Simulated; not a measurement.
# C₈H₆N₂: a spread of methods and bases

Aim: run C₈H₆N₂ under a spread of inputs, and see what each costs and gives.

Computed with an electronic-structure code, Gaussian basis. Level: the settings change from run to run.

1 further run of the same task is left out (it didn't finish). Runs told in other sessions of the task aren't counted.

## 1. The relaxed structure

The geometry comes from an earlier relaxation with PBE0-D4 in a triple-zeta def2 set; it is a stationary point, not always the lowest conformer.

16 atoms, charge 0, spin multiplicity 1.

Atoms are counted from 1 here; the program's logs count them from 0.

Bond lengths: C1–C2 1.410 Å, C1–C10 1.367 Å, C1–H11 1.084 Å, C2–C3 1.367 Å, C2–H12 1.084 Å, C3–C4 1.409 Å, C3–H13 1.083 Å, C4–N5 1.354 Å, C4–C9 1.420 Å, N5–C6 1.304 Å, C6–C7 1.414 Å, C6–H14 1.087 Å, C7–N8 1.304 Å, C7–H15 1.087 Å, N8–C9 1.354 Å, C9–C10 1.409 Å, C10–H16 1.083 Å. Angles: C2–C1–C10 120.7°, C2–C1–H11 119.4°, C10–C1–H11 120.0°, C1–C2–C3 120.7°, C1–C2–H12 119.4°, C3–C2–H12 120.0°, C2–C3–C4 119.9°, C2–C3–H13 122.1°, C4–C3–H13 118.0°, C3–C4–N5 119.5°, C3–C4–C9 119.4°, N5–C4–C9 121.0°, C4–N5–C6 116.4°, N5–C6–C7 122.5°, N5–C6–H14 117.5°, C7–C6–H14 119.9°, C6–C7–N8 122.5°, C6–C7–H15 119.9° and more.

## 2. PBEsol/def2-mTZVP

Set apart from the defaults: D3(BJ) with three-body dispersion, high accuracy, the search for lower states set to off.

The input, in.yaml:

```yaml
crystal:
  periodic: [false, false, false]
  atoms:
    - {symbol: C, position_ang: [0.528594, -1.899249, 1.220870]}
    - {symbol: C, position_ang: [1.724604, -1.400437, 0.664531]}
    - {symbol: C, position_ang: [1.715979, -0.275603, -0.112328]}
    - {symbol: C, position_ang: [0.502782, 0.396529, -0.363225]}
    - {symbol: N, position_ang: [0.503452, 1.510039, -1.133674]}
    - {symbol: C, position_ang: [-0.652384, 2.083255, -1.326376]}
    - {symbol: C, position_ang: [-1.851297, 1.583273, -0.768614]}
    - {symbol: N, position_ang: [-1.885332, 0.513711, -0.022594]}
    - {symbol: C, position_ang: [-0.701410, -0.105639, 0.197019]}
    - {symbol: C, position_ang: [-0.662296, -1.267468, 0.994001]}
    - {symbol: H, position_ang: [0.559042, -2.792713, 1.833740]}
    - {symbol: H, position_ang: [2.657384, -1.917588, 0.857643]}
    - {symbol: H, position_ang: [2.620439, 0.128125, -0.551401]}
    - {symbol: H, position_ang: [-0.672608, 2.978743, -1.942551]}
    - {symbol: H, position_ang: [-2.791977, 2.094921, -0.956543]}
    - {symbol: H, position_ang: [-1.594941, -1.629918, 1.409492]}
basis:
  gaussian: {orbitals: def2-mTZVP}
hamiltonian: {xc: {name: PBEsol}, dispersion: d3bjatm}
accuracy: high
scf: {lower_state_search: off}
output: {forces: true}
```

The run is started by

```console
$ dft run in.yaml --threads 2 --pin off --events-out ev --progress --plain --max-ram 22528MiB --backend cpu
```

Output:

```text
Functional definition: PBEsol
  name "PBEsol"
  cite "Perdew et al., Phys. Rev. Lett. 100, 136406 (2008) doi:10.1103/PhysRevLett.100.136406"
  cite "Perdew, Burke & Ernzerhof, Phys. Rev. Lett. 77, 3865 (1996) doi:10.1103/PhysRevLett.77.3865"
  parent pbesol
  exchange = pbesol_x
  correlation = pbesol_c
these checks for a lower state are left out or cut short: stability, starts, cluster_reference, orbital_swaps, neighbouring_geometries, increment
4434 factors; integrals over basis functions are off by at most 2.0e-8 eV
mean field evaluation 1: about -11300.0285 eV, gradient 8.1e1 eV
mean field evaluation 2: about -11284.3502 eV, gradient 1.1e2 eV
mean field evaluation 4: about -11315.4664 eV, gradient 1.6e1 eV
mean field evaluation 8: about -11316.1056 eV, gradient 3.5e-1 eV
mean field evaluation 16: about -11316.1059 eV, gradient 1.7e-4 eV
mean field -11316.10590329 eV, -415.8592216137 hartree, gradient 4.8e-8 eV, S^2 0.000000; 0 other end points of the search recorded, 0 dependent functions left out
the calculation of the forces begins
reference -11316.10590758 eV, -415.8592217716 hartree; 34, 34 occupied and 174, 174 virtual orbitals, 4434 factors
Total energy: -11316.31249378 eV, -415.8668136744 hartree
Atom 0 at     0.528594    -1.899249     1.220870 Å, force     0.208523     0.014654    -0.046761 eV/Å
Atom 1 at     1.724604    -1.400437     0.664531 Å, force    -0.131572    -0.127454     0.111033 eV/Å
Atom 2 at     1.715979    -0.275603    -0.112328 Å, force    -0.117791     0.104443    -0.051362 eV/Å
Atom 3 at     0.502782     0.396529    -0.363225 Å, force     0.232732    -0.070590     0.009696 eV/Å
Atom 4 at     0.503452     1.510039    -1.133674 Å, force     0.657935     0.047180    -0.150679 eV/Å
Atom 5 at    -0.652384     2.083255    -1.326376 Å, force    -0.437813     0.094967     0.012797 eV/Å
Atom 6 at    -1.851297     1.583273    -0.768614 Å, force     0.143265     0.336302    -0.259332 eV/Å
Atom 7 at    -1.885332     0.513711    -0.022594 Å, force    -0.417275    -0.399885     0.351828 eV/Å
Atom 8 at    -0.701410    -0.105639     0.197019 Å, force    -0.053625    -0.191481     0.140336 eV/Å
Atom 9 at    -0.662296    -1.267468     0.994001 Å, force    -0.045386     0.134619    -0.085074 eV/Å
Atom 10 at     0.559042    -2.792713     1.833740 Å, force     0.016652    -0.328656     0.224449 eV/Å
Atom 11 at     2.657384    -1.917588     0.857643 Å, force     0.340062    -0.193710     0.074079 eV/Å
Atom 12 at     2.620439     0.128125    -0.551401 Å, force     0.328417     0.165254    -0.172340 eV/Å
Atom 13 at    -0.672608     2.978743    -1.942551 Å, force    -0.007440     0.341032    -0.234357 eV/Å
Atom 14 at    -2.791977     2.094921    -0.956543 Å, force    -0.358205     0.194563    -0.071490 eV/Å
Atom 15 at    -1.594941    -1.629918     1.409492 Å, force    -0.358477    -0.121238     0.147176 eV/Å
Dipole moment:     0.071343    -0.104498     0.059679 e Å
Checks for a lower state left out: stability, starts, cluster_reference, orbital_swaps, neighbouring_geometries, increment
```

Run time: 23 s. Hardware: 2 threads of AMD EPYC 7R13, shared host; peak memory 1 GiB.

Largest force 0.677 eV/Å, dipole 0.67 D.

## 3. CCSD(T)/cc-pVTZ

Edit in.yaml of step 2 so:

```diff
@@ -20,6 +20,4 @@
 basis:
-  gaussian: {orbitals: def2-mTZVP}
-hamiltonian: {xc: {name: PBEsol}, dispersion: d3bjatm}
-accuracy: high
-scf: {lower_state_search: off}
-output: {forces: true}
+  gaussian: {orbitals: cc-pVTZ}
+hamiltonian: {xc: {name: HF}}
+correlation: {method: ccsd_t}
```

The run is started by

```console
$ dft run in.yaml --threads 2 --pin off --events-out ev --progress --plain --max-ram 22528MiB --backend cuda --devices 0, --max-vram 18GiB
```

Output:

```text
Functional definition: HF
  name "HF"
  cite "Fock, Z. Phys. 61, 126 (1930) doi:10.1007/BF01340294"
  parent pbe
  exchange = exact_x
  correlation = 0
2251 factors; integrals over basis functions are off by at most 8.8e-4 eV
mean field evaluation 1: about -11299.6990 eV, gradient 4.2e1 eV
mean field evaluation 2: about -11300.3979 eV, gradient 4.2e1 eV
mean field evaluation 4: about -11305.3952 eV, gradient 6.8e0 eV
mean field evaluation 8: about -11305.5276 eV, gradient 4.4e-1 eV
mean field evaluation 16: about -11299.6984 eV, gradient 4.2e1 eV
mean field evaluation 32: about -11295.1288 eV, gradient 3.6e0 eV
mean field -11305.52904342 eV, -415.4705291829 hartree, gradient 2.1e-6 eV, S^2 0.000000; 0 other end points of the search recorded, 0 dependent functions left out; unrestricted orbitals would lower it
10 core orbitals not correlated: weight in the atoms' cores, before any rotation towards them, 1.000 or more for the frozen orbitals, at most 0.000 for the correlated occupied ones
reference -11305.52904342 eV, -415.4705291829 hartree; 24, 24 occupied and 350, 350 virtual orbitals, 2251 factors
second order -44.47573356 eV of doubles, -0.00000000 eV of singles
cycle   1  -43.25771252 eV  change     1.2e0 eV  update   1.7e-1
cycle   2  -44.53347534 eV  change    -1.3e0 eV  update   5.6e-2
cycle   3  -44.79668179 eV  change   -2.6e-1 eV  update   2.1e-2
cycle   4  -44.78968516 eV  change    7.0e-3 eV  update   6.9e-3
cycle   5  -44.78741463 eV  change    2.3e-3 eV  update   3.1e-3
cycle   6  -44.79018001 eV  change   -2.8e-3 eV  update   9.9e-4
cycle   7  -44.79039703 eV  change   -2.2e-4 eV  update   3.8e-4
cycle   8  -44.79017994 eV  change    2.2e-4 eV  update   1.6e-4
cycle   9  -44.79021467 eV  change   -3.5e-5 eV  update   7.1e-5
cycle  10  -44.79023821 eV  change   -2.4e-5 eV  update   3.2e-5
perturbative correction -2.54581756 eV, -0.0935570698 hartree
Total energy: -11352.86509919 eV, -417.2100971469 hartree
```

Wall time 22 s (1 × H100 (card shared with other runs) with 2 threads of AMD EPYC 7R13, shared host); peak host memory 1.6 GiB.

T1 0.011.

## 4. wB97X/def2-mTZVP

Options: coordinates scaled by 1.12.

The input, in.yaml:

```yaml
crystal:
  periodic: [false, false, false]
  atoms:
    - {symbol: C, position_ang: [0.592025, -2.127159, 1.367374]}
    - {symbol: C, position_ang: [1.931556, -1.568490, 0.744275]}
    - {symbol: C, position_ang: [1.921897, -0.308676, -0.125807]}
    - {symbol: C, position_ang: [0.563116, 0.444112, -0.406812]}
    - {symbol: N, position_ang: [0.563867, 1.691244, -1.269715]}
    - {symbol: C, position_ang: [-0.730670, 2.333246, -1.485541]}
    - {symbol: C, position_ang: [-2.073453, 1.773266, -0.860848]}
    - {symbol: N, position_ang: [-2.111572, 0.575357, -0.025305]}
    - {symbol: C, position_ang: [-0.785580, -0.118316, 0.220661]}
    - {symbol: C, position_ang: [-0.741772, -1.419565, 1.113281]}
    - {symbol: H, position_ang: [0.626127, -3.127839, 2.053788]}
    - {symbol: H, position_ang: [2.976270, -2.147698, 0.960560]}
    - {symbol: H, position_ang: [2.934892, 0.143500, -0.617569]}
    - {symbol: H, position_ang: [-0.753321, 3.336192, -2.175657]}
    - {symbol: H, position_ang: [-3.127014, 2.346312, -1.071328]}
    - {symbol: H, position_ang: [-1.786334, -1.825508, 1.578631]}
basis:
  gaussian: {orbitals: def2-mTZVP}
hamiltonian: {xc: {name: wB97X}}
```

The run is started by

```console
$ dft run in.yaml --threads 2 --pin off --events-out ev --progress --plain --max-ram 22528MiB --backend cpu
```

Output:

```text
Functional definition: wB97X
  name "wB97X"
  cite "Chai & Head-Gordon, J. Chem. Phys. 128, 084106 (2008) doi:10.1063/1.2834918"
  cite "Becke, J. Chem. Phys. 107, 8554 (1997) doi:10.1063/1.475007"
  parameter omega = 0.3/bohr
  parameter cx = 0.157706
  parameter cx1 = 0.726479
  parameter cx2 = 1.04760
  parameter cx3 = -5.70635
  parameter cx4 = 13.2794
  parameter css1 = -4.33879
  parameter css2 = 18.2308
  parameter css3 = -31.7430
  parameter css4 = 17.2901
  parameter cos1 = 2.37031
  parameter cos2 = -11.3995
  parameter cos3 = 6.58405
  parameter cos4 = -3.78132
  # The coefficients of nought are those of the uniform gas.
  exchange = spin_sum(e_x_unif_sr(omega)*poly(b97_u_x, 1 - cx, cx1, cx2, cx3, cx4)) + cx*exact_x_sr(omega)
      + exact_x_lr(omega)
  correlation = spin_sum(e_c_pw_same_spin*poly(b97_u_same, 1, css1, css2, css3, css4))
      + integral(e_c_pw_opposite_spin*poly(b97_u_opposite, 1, cos1, cos2, cos3, cos4))
2012 factors; their error is unknown
467 factors; integrals over basis functions are off by at most 7.3e-6 eV
mean field evaluation 1: about -11361.5459 eV, gradient 4.0e1 eV
mean field evaluation 2: about -11362.5845 eV, gradient 4.0e1 eV
mean field evaluation 4: about -11365.8541 eV, gradient 2.8e0 eV
mean field evaluation 8: about -11365.8844 eV, gradient 1.2e-1 eV
mean field evaluation 16: about -11365.8547 eV, gradient 1.9e-3 eV
mean field -11365.85471272 eV, -417.6874566395 hartree, gradient 4.4e-5 eV, S^2 0.000000; 0 other end points of the search recorded, 0 dependent functions left out
reference -11365.85467127 eV, -417.6874551161 hartree; 34, 34 occupied and 174, 174 virtual orbitals, 2012 factors
Total energy: -11365.85467127 eV, -417.6874551161 hartree
```

It took 15 s on 2 threads of AMD EPYC 7R13, shared host; peak memory 0.72 GiB.

## 5. wPBEh/def2-TZVP

This run has density fitting with cc-pVTZ-jkfit.

The input, in.yaml:

```yaml
crystal:
  periodic: [false, false, false]
  atoms:
    - {symbol: C, position_ang: [0.528594, -1.899249, 1.220870]}
    - {symbol: C, position_ang: [1.724604, -1.400437, 0.664531]}
    - {symbol: C, position_ang: [1.715979, -0.275603, -0.112328]}
    - {symbol: C, position_ang: [0.502782, 0.396529, -0.363225]}
    - {symbol: N, position_ang: [0.503452, 1.510039, -1.133674]}
    - {symbol: C, position_ang: [-0.652384, 2.083255, -1.326376]}
    - {symbol: C, position_ang: [-1.851297, 1.583273, -0.768614]}
    - {symbol: N, position_ang: [-1.885332, 0.513711, -0.022594]}
    - {symbol: C, position_ang: [-0.701410, -0.105639, 0.197019]}
    - {symbol: C, position_ang: [-0.662296, -1.267468, 0.994001]}
    - {symbol: H, position_ang: [0.559042, -2.792713, 1.833740]}
    - {symbol: H, position_ang: [2.657384, -1.917588, 0.857643]}
    - {symbol: H, position_ang: [2.620439, 0.128125, -0.551401]}
    - {symbol: H, position_ang: [-0.672608, 2.978743, -1.942551]}
    - {symbol: H, position_ang: [-2.791977, 2.094921, -0.956543]}
    - {symbol: H, position_ang: [-1.594941, -1.629918, 1.409492]}
basis:
  gaussian: {orbitals: def2-TZVP, fitting: {mean_field: cc-pVTZ-jkfit}}
hamiltonian: {xc: {name: wPBEh}}
```

The run is started by

```console
$ dft run in.yaml --threads 2 --pin off --events-out ev --progress --plain --max-ram 22528MiB --backend cuda --devices 0, --max-vram 18GiB
```

Output:

```text
Functional definition: wPBEh
  name "wPBEh"
  cite "Heyd, Scuseria & Ernzerhof, J. Chem. Phys. 118, 8207 (2003) doi:10.1063/1.1564060"
  cite "Krukau, Vydrov, Izmaylov & Scuseria, J. Chem. Phys. 125, 224106 (2006) doi:10.1063/1.2404663"
  cite "Heyd & Scuseria, J. Chem. Phys. 120, 7274 (2004) doi:10.1063/1.1668634"
  cite "Ernzerhof & Perdew, J. Chem. Phys. 109, 3313 (1998) doi:10.1063/1.476928"
  cite "Perdew, Burke & Ernzerhof, Phys. Rev. Lett. 77, 3865 (1996) doi:10.1103/PhysRevLett.77.3865"
  parent pbe
  parameter a = 0.25
  parameter omega = 0.11/bohr
  exchange = wpbe_x - a*pbe_x_sr(omega) + a*exact_x_sr(omega)
  correlation = pbe_c
970 factors; integrals over basis functions are off by at most 4.7e-1 eV
970 factors; integrals over basis functions are off by at most 1.8e-7 eV
mean field evaluation 1: about -11353.7237 eV, gradient 6.9e1 eV
mean field evaluation 2: about -11349.8486 eV, gradient 7.8e1 eV
mean field evaluation 4: about -11364.9179 eV, gradient 8.1e0 eV
mean field evaluation 8: about -11365.0979 eV, gradient 1.2e-1 eV
mean field evaluation 16: about -11365.0980 eV, gradient 3.6e-4 eV
mean field -11365.09798389 eV, -417.6596473678 hartree, gradient 2.5e-5 eV, S^2 0.000000; 0 other end points of the search recorded, 0 dependent functions left out
reference -11365.09803001 eV, -417.6596490628 hartree; 34, 34 occupied and 312, 312 virtual orbitals, 970 factors
Total energy: -11365.09803001 eV, -417.6596490628 hartree
```

It took 3.4 s on 1 × H100 (card shared with other runs) with 2 threads of AMD EPYC 7R13, shared host; peak host memory 0.84 GiB.

## 6. B97/cc-pVTZ-DK

Options: unrestricted orbitals, high accuracy, the search for lower states set to light.

Edit in.yaml of step 5 so:

```diff
@@ -20,3 +20,6 @@
 basis:
-  gaussian: {orbitals: def2-TZVP, fitting: {mean_field: cc-pVTZ-jkfit}}
-hamiltonian: {xc: {name: wPBEh}}
+  gaussian: {orbitals: cc-pVTZ-DK}
+magnetization: {spin_polarized: true, initial_magnetization: 0}
+hamiltonian: {xc: {name: B97}}
+accuracy: high
+scf: {lower_state_search: light}
```

Same command.

Output:

```text
Functional definition: B97
  name "B97"
  cite "Becke, J. Chem. Phys. 107, 8554 (1997) doi:10.1063/1.475007"
  parameter cx = 0.1943
  parameter cx0 = 0.8094
  parameter cx1 = 0.5073
  parameter cx2 = 0.7481
  parameter css0 = 0.1737
  parameter css1 = 2.3487
  parameter css2 = -2.4868
  parameter cos0 = 0.9454
  parameter cos1 = 0.7471
  parameter cos2 = -4.5961
  exchange = spin_sum(e_x_unif_s*poly(b97_u_x, cx0, cx1, cx2)) + cx*exact_x
  correlation = spin_sum(e_c_pw_same_spin*poly(b97_u_same, css0, css1, css2))
      + integral(e_c_pw_opposite_spin*poly(b97_u_opposite, cos0, cos1, cos2))
6969 factors; integrals over basis functions are off by at most 6.4e-8 eV
mean field evaluation 1: about -11367.5053 eV, gradient 4.7e1 eV
mean field evaluation 2: about -11365.5784 eV, gradient 5.0e1 eV
mean field evaluation 4: about -11377.6390 eV, gradient 5.0e0 eV
mean field evaluation 8: about -11378.0892 eV, gradient 3.2e-1 eV
mean field evaluation 16: about -11378.0897 eV, gradient 4.1e-4 eV
mean field -11378.08968890 eV, -418.1370837207 hartree, gradient 9.5e-8 eV, S^2 0.000000; 0 other end points of the search recorded, 0 dependent functions left out
reference -11378.08969167 eV, -418.1370838226 hartree; 34, 34 occupied and 350, 350 virtual orbitals, 6969 factors
Total energy: -11378.08969167 eV, -418.1370838226 hartree
Relativity: scalar
```

Wall time 21 s (1 × H100 (card shared with other runs) with 2 threads of AMD EPYC 7R13, shared host); peak host memory 2.2 GiB.

⟨S²⟩ 0.000.

## 7. SPW92/def2-TZVPD

This run has charge +1, multiplicity 2, restricted open-shell orbitals.

Edit in.yaml of step 6 so:

```diff
@@ -20,6 +20,6 @@
 basis:
-  gaussian: {orbitals: cc-pVTZ-DK}
-magnetization: {spin_polarized: true, initial_magnetization: 0}
-hamiltonian: {xc: {name: B97}}
-accuracy: high
-scf: {lower_state_search: light}
+  gaussian: {orbitals: def2-TZVPD}
+total_charge: 1
+magnetization: {spin_polarized: false, initial_magnetization: 1}
+hamiltonian: {xc: {name: SPW92}}
+output: {forces: true}
```

Same command.

Output:

```text
Functional definition: SPW92
  name "SPW92"
  cite "Dirac, Proc. Camb. Phil. Soc. 26, 376 (1930) doi:10.1017/S0305004100016108"
  cite "Slater, Phys. Rev. 81, 385 (1951) doi:10.1103/PhysRev.81.385"
  cite "Perdew & Wang, Phys. Rev. B 45, 13244 (1992) doi:10.1103/PhysRevB.45.13244"
  exchange = slater_x
  correlation = pw_c
2056 factors; their error is unknown
mean field evaluation 1: about -11246.0427 eV, gradient 9.5e1 eV
mean field evaluation 2: about -11197.5393 eV, gradient 1.6e2 eV
mean field evaluation 4: about -11265.6848 eV, gradient 2.6e1 eV
mean field evaluation 8: about -11266.6917 eV, gradient 2.0e1 eV
mean field evaluation 16: about -11268.3362 eV, gradient 8.8e-1 eV
mean field evaluation 32: about -10910.7990 eV, gradient 2.4e2 eV
mean field evaluation 64: about -11268.3309 eV, gradient 2.6e-1 eV
mean field evaluation 96: about -11254.4750 eV, gradient 1.3e1 eV
mean field -11268.35422589 eV, -414.1043798366 hartree, gradient 1.2e-5 eV, S^2 0.750000; 9 other end points of the search recorded, 0 dependent functions left out
the calculation of the forces begins
reference -11268.35427458 eV, -414.1043816260 hartree; 34, 33 occupied and 390, 391 virtual orbitals, 2056 factors
Total energy: -11268.35427458 eV, -414.1043816260 hartree
Atom 0 at     0.528594    -1.899249     1.220870 Å, force     0.353573     0.224445    -0.339795 eV/Å
Atom 1 at     1.724604    -1.400437     0.664531 Å, force    -0.488518    -0.026889     0.226719 eV/Å
Atom 2 at     1.715979    -0.275603    -0.112328 Å, force    -0.486742    -0.176127     0.346327 eV/Å
Atom 3 at     0.502782     0.396529    -0.363225 Å, force     1.787465     1.061273    -0.709635 eV/Å
Atom 4 at     0.503452     1.510039    -1.133674 Å, force    -2.151157    -0.940131     1.315575 eV/Å
Atom 5 at    -0.652384     2.083255    -1.326376 Å, force     1.300528     0.084762    -0.625552 eV/Å
Atom 6 at    -1.851297     1.583273    -0.768614 Å, force    -0.960927    -0.582049     0.909854 eV/Å
Atom 7 at    -1.885332     0.513711    -0.022594 Å, force     2.320919     0.691159    -1.173882 eV/Å
Atom 8 at    -0.701410    -0.105639     0.197019 Å, force    -1.974964    -0.786474     0.552890 eV/Å
Atom 9 at    -0.662296    -1.267468     0.994001 Å, force     0.518438     0.129814    -0.319630 eV/Å
Atom 10 at     0.559042    -2.792713     1.833740 Å, force    -0.002183    -0.320465     0.169260 eV/Å
Atom 11 at     2.657384    -1.917588     0.857643 Å, force     0.318836    -0.143236     0.095746 eV/Å
Atom 12 at     2.620439     0.128125    -0.551401 Å, force     0.268066     0.065150    -0.317265 eV/Å
Atom 13 at    -0.672608     2.978743    -1.942551 Å, force    -0.235316     0.297014    -0.317808 eV/Å
Atom 14 at    -2.791977     2.094921    -0.956543 Å, force    -0.251672     0.416213    -0.089648 eV/Å
Atom 15 at    -1.594941    -1.629918     1.409492 Å, force    -0.316347     0.005540     0.276845 eV/Å
Dipole moment:    -0.101652     0.148850    -0.085077 e Å
```

Run time: 16 s. Hardware: 1 × H100 (card shared with other runs) with 2 threads of AMD EPYC 7R13, shared host; peak host memory 1.1 GiB.

Largest force 2.691 eV/Å.

[end of part 1 of 2]
